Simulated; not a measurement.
# CH₄Ge (singlet): correlated methods under varied settings at a displaced geometry (v1)

Aim: run CH₄Ge (singlet) at one geometry under a spread of methods and options, and see what each costs and gives.

Computed with an electronic-structure code, Gaussian basis. Level: the settings change from run to run.

16 further runs of the same task are left out: 6 that didn't finish, 10 set aside as unsound or not needed.

**1. The geometry**

The geometry is a PBE0/def2-TZVP stationary point (not a proven minimum) with its atoms shifted at random (size 0.040 Å). No spin-orbit coupling is included. The filled d shell of Ge may be among the frozen orbitals whatever the setting's name suggests; the logs give the count.

6 atoms, charge 0, spin multiplicity 1.

Atoms are counted from 1 here; the program's logs count them from 0.

Bond lengths: Ge1–C2 1.975 Å, Ge1–H3 1.562 Å, Ge1–H4 1.499 Å, Ge1–H5 1.603 Å, C2–H6 1.121 Å. Angles: C2–Ge1–H3 118.4°, C2–Ge1–H4 103.6°, C2–Ge1–H5 100.8°, H3–Ge1–H4 110.9°, H3–Ge1–H5 112.6°, H4–Ge1–H5 109.8°, Ge1–C2–H6 109.5°.

**2. MP2 on RHF/STO-3G**

in.yaml reads:

```yaml
crystal:
  periodic: [false, false, false]
  atoms:
    - {symbol: Ge, position_ang: [0.001714, 0.016485, 0.278029]}
    - {symbol: C, position_ang: [0.000881, -0.162647, -1.689274]}
    - {symbol: H, position_ang: [0.048845, 1.451443, 0.893031]}
    - {symbol: H, position_ang: [1.193607, -0.786197, 0.704409]}
    - {symbol: H, position_ang: [-1.343856, -0.770019, 0.652919]}
    - {symbol: H, position_ang: [-0.032606, 0.854872, -2.157728]}
basis:
  gaussian: {orbitals: STO-3G, fitting: {mean_field: def2-universal-jkfit}, point_charges: [{charge: -1.00, position_ang: [4.848, 0.881, -0.270]}]}
magnetization: {spin_polarized: false}
correlation: {method: mp2, electrons: outside_noble_gas}
output: {forces: true}
```

Command:

```
dft run in.yaml --threads 1 --pin off --events-out ev --progress --plain --max-ram 2393MiB
```

Standard output:

```text
Functional definition: HF
  name "HF"
  cite "Fock, Z. Phys. 61, 126 (1930) doi:10.1007/BF01340294"
  parent pbe
  exchange = exact_x
  correlation = 0
413 factors; integrals over basis functions are off by at most 1.6e-2 eV
mean field evaluation 1: about -56907.0553 eV, gradient 7.6e0 eV
mean field evaluation 2: about -56907.3922 eV, gradient 2.4e0 eV
mean field evaluation 4: about -56907.4348 eV, gradient 1.2e-1 eV
mean field -56907.43501664 eV, -2091.3096636167 hartree, gradient 2.6e-6 eV, S^2 0.000000; 0 other end points of the search recorded, 0 dependent functions left out; unrestricted orbitals would lower it
mean field evaluation 8: about -56908.1232 eV, gradient 1.9e0 eV
15 core orbitals not correlated, not the lowest: weight in the atoms' cores, before any rotation towards them, 0.786 or more for the frozen orbitals, at most 0.191 for the correlated occupied ones
reference -56907.43501664 eV, -2091.3096636167 hartree; 6, 6 occupied and 6, 6 virtual orbitals, 413 factors
second order -1.95693925 eV of doubles, -0.00000000 eV of singles
the calculation of the forces begins
Total energy: -56909.39195589 eV, -2091.3815798076 hartree
Atom 0 at     0.001714     0.016485     0.278029 Å, force    -0.756554    -0.068084     0.968976 eV/Å
Atom 1 at     0.000881    -0.162647    -1.689274 Å, force    -0.126327    -0.840633     0.058320 eV/Å
Atom 2 at     0.048845     1.451443     0.893031 Å, force    -0.269325    -1.886034    -0.674929 eV/Å
Atom 3 at     1.193607    -0.786197     0.704409 Å, force    -0.956955     0.585619    -0.051713 eV/Å
Atom 4 at    -1.343856    -0.770019     0.652919 Å, force     2.104557     1.404914    -0.322421 eV/Å
Atom 5 at    -0.032606     0.854872    -2.157728 Å, force     0.069175     0.792042     0.023584 eV/Å
Dipole moment:     0.080946     0.272151     0.171581 e Å
```

Wall time 0.24 s (1 thread of Arm Neoverse V2, shared host).

**3. CCSDT(Q)/STO-3G**

Edit in.yaml of step 2 so:

```diff
@@ -10,5 +10,5 @@
 basis:
-  gaussian: {orbitals: STO-3G, fitting: {mean_field: def2-universal-jkfit}, point_charges: [{charge: -1.00, position_ang: [4.848, 0.881, -0.270]}]}
+  gaussian: {orbitals: STO-3G}
 magnetization: {spin_polarized: false}
-correlation: {method: mp2, electrons: outside_noble_gas}
-output: {forces: true}
+hamiltonian: {xc: {name: PBE0}}
+correlation: {method: ccsdt_q, electrons: outside_noble_gas, diis_vectors: 2}
```

Same command.

Standard output:

```text
Functional definition: PBE0
  name "PBE0"
  cite "Adamo & Barone, J. Chem. Phys. 110, 6158 (1999) doi:10.1063/1.478522"
  cite "Perdew, Burke & Ernzerhof, Phys. Rev. Lett. 77, 3865 (1996) doi:10.1103/PhysRevLett.77.3865"
  parent pbe
  parameter a = 0.25
  parameter kappa = 0.804
  parameter beta = 0.06672455060314922
  exchange = (1 - a)*pbe_x(kappa = kappa, mu = beta*pi^2/3) + a*exact_x
  correlation = pbe_c(beta = beta)
393 factors; integrals over basis functions are off by at most 4.6e-8 eV
mean field evaluation 1: about -56884.7119 eV, gradient 1.4e2 eV
mean field evaluation 2: about -56884.7006 eV, gradient 1.4e2 eV
mean field evaluation 4: about -56870.0763 eV, gradient 8.8e1 eV
mean field evaluation 8: about -56943.2606 eV, gradient 5.4e-1 eV
mean field evaluation 16: about -56943.2605 eV, gradient 3.6e-5 eV
mean field evaluation 32: about -56844.5321 eV, gradient 7.9e1 eV
mean field -56943.26051950 eV, -2092.6262265632 hartree, gradient 1.9e-6 eV, S^2 0.000000; 1 other end points of the search recorded, 0 dependent functions left out; unrestricted orbitals would lower it
unrestricted determinant -56908.12258425 eV, -2091.3349312603 hartree, S^2 0.7979
15 core orbitals not correlated, not the lowest: weight in the atoms' cores, before any rotation towards them, 0.904 or more for the frozen orbitals, at most 0.050 for the correlated occupied ones
reference -56906.29459777 eV, -2091.2677539963 hartree; 6, 6 occupied and 6, 6 virtual orbitals, 393 factors
second order -2.06086265 eV of doubles, -0.14889157 eV of singles
cycle   1  -2.78792558 eV  change   -5.8e-1 eV  update   7.5e-2
cycle   2  -3.16249477 eV  change   -3.7e-1 eV  update   3.8e-2
cycle   3  -3.24433305 eV  change   -8.2e-2 eV  update   2.1e-2
cycle   4  -3.27810544 eV  change   -3.4e-2 eV  update   1.3e-2
cycle   5  -3.30332296 eV  change   -2.5e-2 eV  update   9.5e-3
cycle   6  -3.30332295 eV  change    1.2e-8 eV  update   5.3e-3
cycle   7  -3.29889513 eV  change    4.4e-3 eV  update   3.2e-3
cycle   8  -3.29788311 eV  change    1.0e-3 eV  update   1.8e-3
cycle   9  -3.29679551 eV  change    1.1e-3 eV  update   9.0e-4
cycle  10  -3.29629835 eV  change    5.0e-4 eV  update   5.7e-4
cycle  11  -3.29574933 eV  change    5.5e-4 eV  update   3.8e-4
cycle  12  -3.29556904 eV  change    1.8e-4 eV  update   2.8e-4
cycle  13  -3.29521846 eV  change    3.5e-4 eV  update   2.3e-4
cycle  14  -3.29500941 eV  change    2.1e-4 eV  update   1.7e-4
cycle  15  -3.29485381 eV  change    1.6e-4 eV  update   1.2e-4
cycle  16  -3.29478460 eV  change    6.9e-5 eV  update   8.5e-5
cycle  17  -3.29471466 eV  change    7.0e-5 eV  update   5.8e-5
cycle  18  -3.29469662 eV  change    1.8e-5 eV  update   3.9e-5
cycle  19  -3.29467909 eV  change    1.8e-5 eV  update   2.8e-5
cycle  20  -3.29468531 eV  change   -6.2e-6 eV  update   1.9e-5
cycle  21  -3.29468849 eV  change   -3.2e-6 eV  update   1.5e-5
cycle  22  -3.29470022 eV  change   -1.2e-5 eV  update   1.2e-5
cycle  23  -3.29470969 eV  change   -9.5e-6 eV  update   8.8e-6
cycle  24  -3.29472299 eV  change   -1.3e-5 eV  update   7.0e-6
cycle  25  -3.29473148 eV  change   -8.5e-6 eV  update   5.0e-6
cycle  26  -3.29473719 eV  change   -5.7e-6 eV  update   3.4e-6
cycle  27  -3.29473956 eV  change   -2.4e-6 eV  update   2.4e-6
cycle  28  -3.29474067 eV  change   -1.1e-6 eV  update   1.7e-6
cycle  29  -3.29474011 eV  change    5.6e-7 eV  update   1.2e-6
cycle  30  -3.29473960 eV  change    5.1e-7 eV  update   9.4e-7
cycle  31  -3.29473870 eV  change    9.0e-7 eV  update   7.7e-7
cycle  32  -3.29473769 eV  change    1.0e-6 eV  update   5.9e-7
cycle  33  -3.29473678 eV  change    9.1e-7 eV  update   4.4e-7
cycle  34  -3.29473640 eV  change    3.9e-7 eV  update   3.3e-7
perturbative correction -0.00341779 eV, -0.0001256015 hartree
Total energy: -56909.59275196 eV, -2091.3889589272 hartree
```

Wall time 1.3 s (1 thread of Arm Neoverse V2, shared host).

From the report: correlation -3.2982 eV; T1 0.016; largest double amplitude 0.19. The orbitals are Kohn-Sham ones, so correlation energy and T1 don't compare with those on Hartree-Fock orbitals.

**4. MP2 on UHF/6-31G***

Edit in.yaml of step 3 so:

```diff
@@ -10,5 +10,4 @@
 basis:
-  gaussian: {orbitals: STO-3G}
-magnetization: {spin_polarized: false}
-hamiltonian: {xc: {name: PBE0}}
-correlation: {method: ccsdt_q, electrons: outside_noble_gas, diis_vectors: 2}
+  gaussian: {orbitals: "6-31G*", point_charges: [{charge: 1.00, position_ang: [4.128, -0.558, 0.544]}]}
+magnetization: {spin_polarized: true, initial_magnetization: 0}
+correlation: {method: mp2, electrons: outside_noble_gas}
```

Launched as before.

Standard output:

```text
Functional definition: HF
  name "HF"
  cite "Fock, Z. Phys. 61, 126 (1930) doi:10.1007/BF01340294"
  parent pbe
  exchange = exact_x
  correlation = 0
580 factors; integrals over basis functions are off by at most 7.8e-4 eV
mean field evaluation 1: about -57553.9816 eV, gradient 8.8e0 eV
mean field evaluation 2: about -57553.9984 eV, gradient 8.8e0 eV
mean field evaluation 4: about -57554.8529 eV, gradient 1.3e0 eV
mean field evaluation 8: about -57554.8641 eV, gradient 8.8e-4 eV
mean field evaluation 16: about -57555.5261 eV, gradient 2.7e-2 eV
mean field evaluation 32: about -57555.5244 eV, gradient 3.6e-1 eV
mean field -57555.52611793 eV, -2115.1265722973 hartree, gradient 2.7e-6 eV, S^2 0.819421; 6 other end points of the search recorded, 0 dependent functions left out
15 core orbitals not correlated: weight in the atoms' cores, before any rotation towards them, 0.999 or more for the frozen orbitals, at most 0.000 for the correlated occupied ones
reference -57555.52611793 eV, -2115.1265722973 hartree; 6, 6 occupied and 37, 37 virtual orbitals, 580 factors
second order -4.45930412 eV of doubles, -0.00000000 eV of singles
Total energy: -57559.98542205 eV, -2115.2904487011 hartree
```

It took 1.5 s on 1 thread of Arm Neoverse V2, shared host.

From the report: ⟨S²⟩ of the determinant 0.819 (pure singlet: 0.00). The determinant is far from a pure spin state, so its energy mixes those of several spin states (harmless only where they are near-degenerate, as at dissociation).

**5. MP2 on RHF/def2-mTZVP**

Edit in.yaml of step 4 so:

```diff
@@ -10,4 +10,4 @@
 basis:
-  gaussian: {orbitals: "6-31G*", point_charges: [{charge: 1.00, position_ang: [4.128, -0.558, 0.544]}]}
-magnetization: {spin_polarized: true, initial_magnetization: 0}
+  gaussian: {orbitals: def2-mTZVP, point_charges: [{charge: 1.00, position_ang: [6.109, 0.450, -0.414]}]}
+magnetization: {spin_polarized: false}
 correlation: {method: mp2, electrons: outside_noble_gas}
```

Same command.

Standard output:

```text
Functional definition: HF
  name "HF"
  cite "Fock, Z. Phys. 61, 126 (1930) doi:10.1007/BF01340294"
  parent pbe
  exchange = exact_x
  correlation = 0
659 factors; integrals over basis functions are off by at most 1.2e-3 eV
mean field evaluation 1: about -57561.7212 eV, gradient 1.5e1 eV
mean field evaluation 2: about -57561.7205 eV, gradient 1.5e1 eV
mean field evaluation 4: about -57562.8810 eV, gradient 2.9e0 eV
mean field evaluation 8: about -57562.9122 eV, gradient 1.3e-3 eV
mean field -57562.91217616 eV, -2115.3980049306 hartree, gradient 2.5e-6 eV, S^2 0.000000; 0 other end points of the search recorded, 0 dependent functions left out; unrestricted orbitals would lower it
mean field evaluation 16: about -57563.5316 eV, gradient 5.6e-2 eV
15 core orbitals not correlated: weight in the atoms' cores, before any rotation towards them, 0.999 or more for the frozen orbitals, at most 0.000 for the correlated occupied ones
reference -57562.91217616 eV, -2115.3980049306 hartree; 6, 6 occupied and 46, 46 virtual orbitals, 659 factors
second order -5.06392838 eV of doubles, -0.00000000 eV of singles
Total energy: -57567.97610454 eV, -2115.5841008663 hartree
```

It took 0.66 s on 1 thread of Arm Neoverse V2, shared host.

**6. BCCD(T) on UHF/STO-3G**

Edit in.yaml of step 5 so:

```diff
@@ -10,4 +10,5 @@
 basis:
-  gaussian: {orbitals: def2-mTZVP, point_charges: [{charge: 1.00, position_ang: [6.109, 0.450, -0.414]}]}
-magnetization: {spin_polarized: false}
-correlation: {method: mp2, electrons: outside_noble_gas}
+  gaussian: {orbitals: STO-3G}
+magnetization: {spin_polarized: true, initial_magnetization: 0}
+correlation: {method: bccd_t, electrons: outside_noble_gas}
+output: {forces: true}
```

Same command.

Standard output:

```text
Functional definition: HF
  name "HF"
  cite "Fock, Z. Phys. 61, 126 (1930) doi:10.1007/BF01340294"
  parent pbe
  exchange = exact_x
  correlation = 0
297 factors; integrals over basis functions are off by at most 3.6e-5 eV
mean field evaluation 1: about -56906.9128 eV, gradient 5.4e0 eV
mean field evaluation 2: about -56906.9267 eV, gradient 5.3e0 eV
mean field evaluation 4: about -56907.3009 eV, gradient 2.9e-1 eV
mean field evaluation 8: about -56907.3019 eV, gradient 6.8e-7 eV
mean field evaluation 16: about -56908.1223 eV, gradient 5.5e-5 eV
mean field evaluation 32: about -56907.3019 eV, gradient 5.1e-6 eV
mean field evaluation 64: about -56907.4558 eV, gradient 1.3e0 eV
mean field evaluation 96: about -56908.1223 eV, gradient 1.2e-2 eV
mean field evaluation 128: about -56907.4824 eV, gradient 2.3e-1 eV
mean field evaluation 160: about -56907.4819 eV, gradient 1.4e-2 eV
mean field -56908.12233904 eV, -2091.3349222490 hartree, gradient 2.9e-6 eV, S^2 0.797892; 6 other end points of the search recorded, 0 dependent functions left out
determinant -56908.12233904 eV, -2091.3349222490 hartree, with singles and doubles -56910.81052968 eV, -2091.4337114327 hartree
determinant -56907.48005829 eV, -2091.3113188666 hartree, with singles and doubles -56911.02809122 eV, -2091.4417066721 hartree
determinant -56908.12233904 eV, -2091.3349222490 hartree, with singles and doubles -56911.24429170 eV, -2091.4496518929 hartree
determinant -56907.48005829 eV, -2091.3113188666 hartree, with singles and doubles -56911.12741387 eV, -2091.4453567120 hartree
15 core orbitals not correlated, not the lowest: weight in the atoms' cores, before any rotation towards them, 0.806 or more for the frozen orbitals, at most 0.187 for the correlated occupied ones
reference -56908.12233904 eV, -2091.3349222490 hartree; 6, 6 occupied and 6, 6 virtual orbitals, 297 factors
second order -1.72356892 eV of doubles, -0.00000000 eV of singles
cycle   1  -2.97379195 eV  change    1.5e-1 eV  update   1.2e-1
cycle   2  -3.23688814 eV  change   -2.6e-1 eV  update   5.4e-2
cycle   3  -3.28126212 eV  change   -4.4e-2 eV  update   2.3e-2
cycle   4  -3.30499929 eV  change   -2.4e-2 eV  update   1.5e-2
cycle   5  -3.29420330 eV  change    1.1e-2 eV  update   1.2e-2
cycle   6  -3.25195135 eV  change    4.2e-2 eV  update   1.0e-2
cycle   7  -3.18492411 eV  change    6.7e-2 eV  update   7.8e-3
cycle   8  -3.13868385 eV  change    4.6e-2 eV  update   3.8e-3
cycle   9  -3.13063289 eV  change    8.1e-3 eV  update   1.3e-3
cycle  10  -3.12860028 eV  change    2.0e-3 eV  update   5.0e-4
cycle  11  -3.12805657 eV  change    5.4e-4 eV  update   1.7e-4
cycle  12  -3.12803579 eV  change    2.1e-5 eV  update   6.7e-5
cycle  13  -3.12800056 eV  change    3.5e-5 eV  update   3.4e-5
cycle  14  -3.12800431 eV  change   -3.8e-6 eV  update   2.3e-5
cycle  15  -3.12801483 eV  change   -1.1e-5 eV  update   2.0e-5
cycle  16  -3.12802103 eV  change   -6.2e-6 eV  update   1.9e-5
cycle  17  -3.12802641 eV  change   -5.4e-6 eV  update   1.8e-5
cycle  18  -3.12801831 eV  change    8.1e-6 eV  update   1.7e-5
cycle  19  -3.12800397 eV  change    1.4e-5 eV  update   1.3e-5
cycle  20  -3.12798016 eV  change    2.4e-5 eV  update   9.2e-6
cycle  21  -3.12797210 eV  change    8.1e-6 eV  update   5.0e-6
cycle  22  -3.12797408 eV  change   -2.0e-6 eV  update   3.0e-6
cycle  23  -3.12797989 eV  change   -5.8e-6 eV  update   2.1e-6
cycle  24  -3.12798749 eV  change   -7.6e-6 eV  update   1.5e-6
cycle  25  -3.12799291 eV  change   -5.4e-6 eV  update   1.1e-6
cycle  26  -3.12799885 eV  change   -5.9e-6 eV  update   7.7e-7
cycle  27  -3.12800438 eV  change   -5.5e-6 eV  update   5.0e-7
perturbative correction -0.12015074 eV, -0.0044154581 hartree
WARN: the results are in doubt because among natural orbitals full CI differs from the method by +0.996 eV
the calculation of the forces begins
Total energy: -56911.37049415 eV, -2091.4542897477 hartree
Atom 0 at     0.001714     0.016485     0.278029 Å, force    -1.132209    -1.853201     0.045934 eV/Å
Atom 1 at     0.000881    -0.162647    -1.689274 Å, force     0.041642     2.335797     1.932682 eV/Å
Atom 2 at     0.048845     1.451443     0.893031 Å, force    -0.119286    -1.489642    -1.007794 eV/Å
Atom 3 at     1.193607    -0.786197     0.704409 Å, force    -0.634820     0.510419     0.231749 eV/Å
Atom 4 at    -1.343856    -0.770019     0.652919 Å, force     1.841363     1.245910     0.009228 eV/Å
Atom 5 at    -0.032606     0.854872    -2.157728 Å, force     0.003311    -0.749283    -1.211799 eV/Å
Dipole moment:     0.008085     0.113075     0.054845 e Å
In doubt: among natural orbitals full CI differs from the method by +0.996 eV
```

Run time: 1.4 s. Hardware: 1 thread of Arm Neoverse V2, shared host.

From the report: ⟨S²⟩ of the determinant 0.798 (pure singlet: 0.00); correlation -3.2482 eV; largest double amplitude 0.57. The determinant is far from a pure spin state, so its energy mixes those of several spin states (harmless only where they are near-degenerate, as at dissociation). The program marks this result as in doubt; its last lines say why.

**7. BCCD(T) on RHF/cc-pVDZ**

Edit in.yaml of step 6 so:

```diff
@@ -10,5 +10,6 @@
 basis:
-  gaussian: {orbitals: STO-3G}
-magnetization: {spin_polarized: true, initial_magnetization: 0}
+  gaussian: {orbitals: cc-pVDZ}
+magnetization: {spin_polarized: false}
 correlation: {method: bccd_t, electrons: outside_noble_gas}
+accuracy: high
 output: {forces: true}
```

Launched as before.

Standard output:

```text
Functional definition: HF
  name "HF"
  cite "Fock, Z. Phys. 61, 126 (1930) doi:10.1007/BF01340294"
  parent pbe
  exchange = exact_x
  correlation = 0
1384 factors; integrals over basis functions are off by at most 4.4e-9 eV
mean field evaluation 1: about -57561.1098 eV, gradient 1.3e1 eV
mean field evaluation 2: about -57561.1388 eV, gradient 1.3e1 eV
mean field evaluation 4: about -57562.1009 eV, gradient 1.3e0 eV
mean field evaluation 8: about -57562.1125 eV, gradient 2.0e-4 eV
mean field evaluation 16: about -57562.0621 eV, gradient 1.3e0 eV
mean field evaluation 32: about -57558.8695 eV, gradient 3.1e-3 eV
mean field -57562.11251108 eV, -2115.3686177810 hartree, gradient 5.8e-8 eV, S^2 0.000000; 1 other end points of the search recorded, 0 dependent functions left out; unrestricted orbitals would lower it
determinant -57562.11251108 eV, -2115.3686177810 hartree, with singles and doubles -57568.98259692 eV, -2115.6210887790 hartree
determinant -57558.86947421 eV, -2115.2494383741 hartree, with singles and doubles -57565.58446366 eV, -2115.4962096849 hartree
15 core orbitals not correlated: weight in the atoms' cores, before any rotation towards them, 0.999 or more for the frozen orbitals, at most 0.000 for the correlated occupied ones
reference -57562.11251108 eV, -2115.3686177810 hartree; 6, 6 occupied and 40, 40 virtual orbitals, 1384 factors
second order -5.57744417 eV of doubles, -0.00000000 eV of singles
cycle   1  -6.86357944 eV  change    6.5e-3 eV  update   3.6e-3
cycle   2  -6.86336058 eV  change    2.2e-4 eV  update   1.5e-3
cycle   3  -6.86328274 eV  change    7.8e-5 eV  update   1.0e-3
cycle   4  -6.86400995 eV  change   -7.3e-4 eV  update   5.4e-4
cycle   5  -6.86460478 eV  change   -5.9e-4 eV  update   2.1e-4
cycle   6  -6.86476697 eV  change   -1.6e-4 eV  update   7.5e-5
cycle   7  -6.86482969 eV  change   -6.3e-5 eV  update   2.5e-5
cycle   8  -6.86484171 eV  change   -1.2e-5 eV  update   8.6e-6
cycle   9  -6.86484214 eV  change   -4.4e-7 eV  update   3.2e-6
cycle  10  -6.86484072 eV  change    1.4e-6 eV  update   1.3e-6
cycle  11  -6.86484076 eV  change   -3.5e-8 eV  update   7.7e-7
cycle  12  -6.86484096 eV  change   -2.0e-7 eV  update   5.7e-7
cycle  13  -6.86484080 eV  change    1.6e-7 eV  update   4.3e-7
cycle  14  -6.86484070 eV  change    1.0e-7 eV  update   2.9e-7
cycle  15  -6.86484061 eV  change    8.5e-8 eV  update   1.4e-7
cycle  16  -6.86484062 eV  change   -6.9e-9 eV  update   7.6e-8
cycle  17  -6.86484066 eV  change   -3.9e-8 eV  update   5.8e-8
cycle  18  -6.86484073 eV  change   -6.8e-8 eV  update   4.2e-8
cycle  19  -6.86484074 eV  change   -1.2e-8 eV  update   2.9e-8
cycle  20  -6.86484056 eV  change    1.8e-7 eV  update   1.2e-7
cycle  21  -6.86484047 eV  change    8.8e-8 eV  update   4.9e-8
cycle  22  -6.86484042 eV  change    5.2e-8 eV  update   2.2e-8
cycle  23  -6.86484041 eV  change    1.2e-8 eV  update   9.8e-9
cycle  24  -6.86484041 eV  change  -9.5e-10 eV  update   4.0e-9
cycle  25  -6.86484041 eV  change  -4.1e-10 eV  update   1.9e-9
cycle  26  -6.86484041 eV  change  -9.4e-11 eV  update   1.0e-9
perturbative correction -0.19335823 eV, -0.0071057840 hartree
the calculation of the forces begins
Total energy: -57569.17070972 eV, -2115.6280017969 hartree
Atom 0 at     0.001714     0.016485     0.278029 Å, force    -1.242922     0.259340     0.001426 eV/Å
Atom 1 at     0.000881    -0.162647    -1.689274 Å, force     0.019329    -0.179650    -0.402535 eV/Å
Atom 2 at     0.048845     1.451443     0.893031 Å, force    -0.079929    -0.241850     0.069972 eV/Å
Atom 3 at     1.193607    -0.786197     0.704409 Å, force     0.667421    -0.457226     0.399484 eV/Å
Atom 4 at    -1.343856    -0.770019     0.652919 Å, force     0.666616     0.477630    -0.030129 eV/Å
Atom 5 at    -0.032606     0.854872    -2.157728 Å, force    -0.030515     0.141757    -0.038218 eV/Å
Dipole moment:     0.015972     0.267849     0.138662 e Å
```

It took 11 s on 1 thread of Arm Neoverse V2, shared host; peak memory 0.31 GiB.

From the report: correlation -7.0582 eV; largest double amplitude 0.10.

(Part 1 of 2 ends here.)
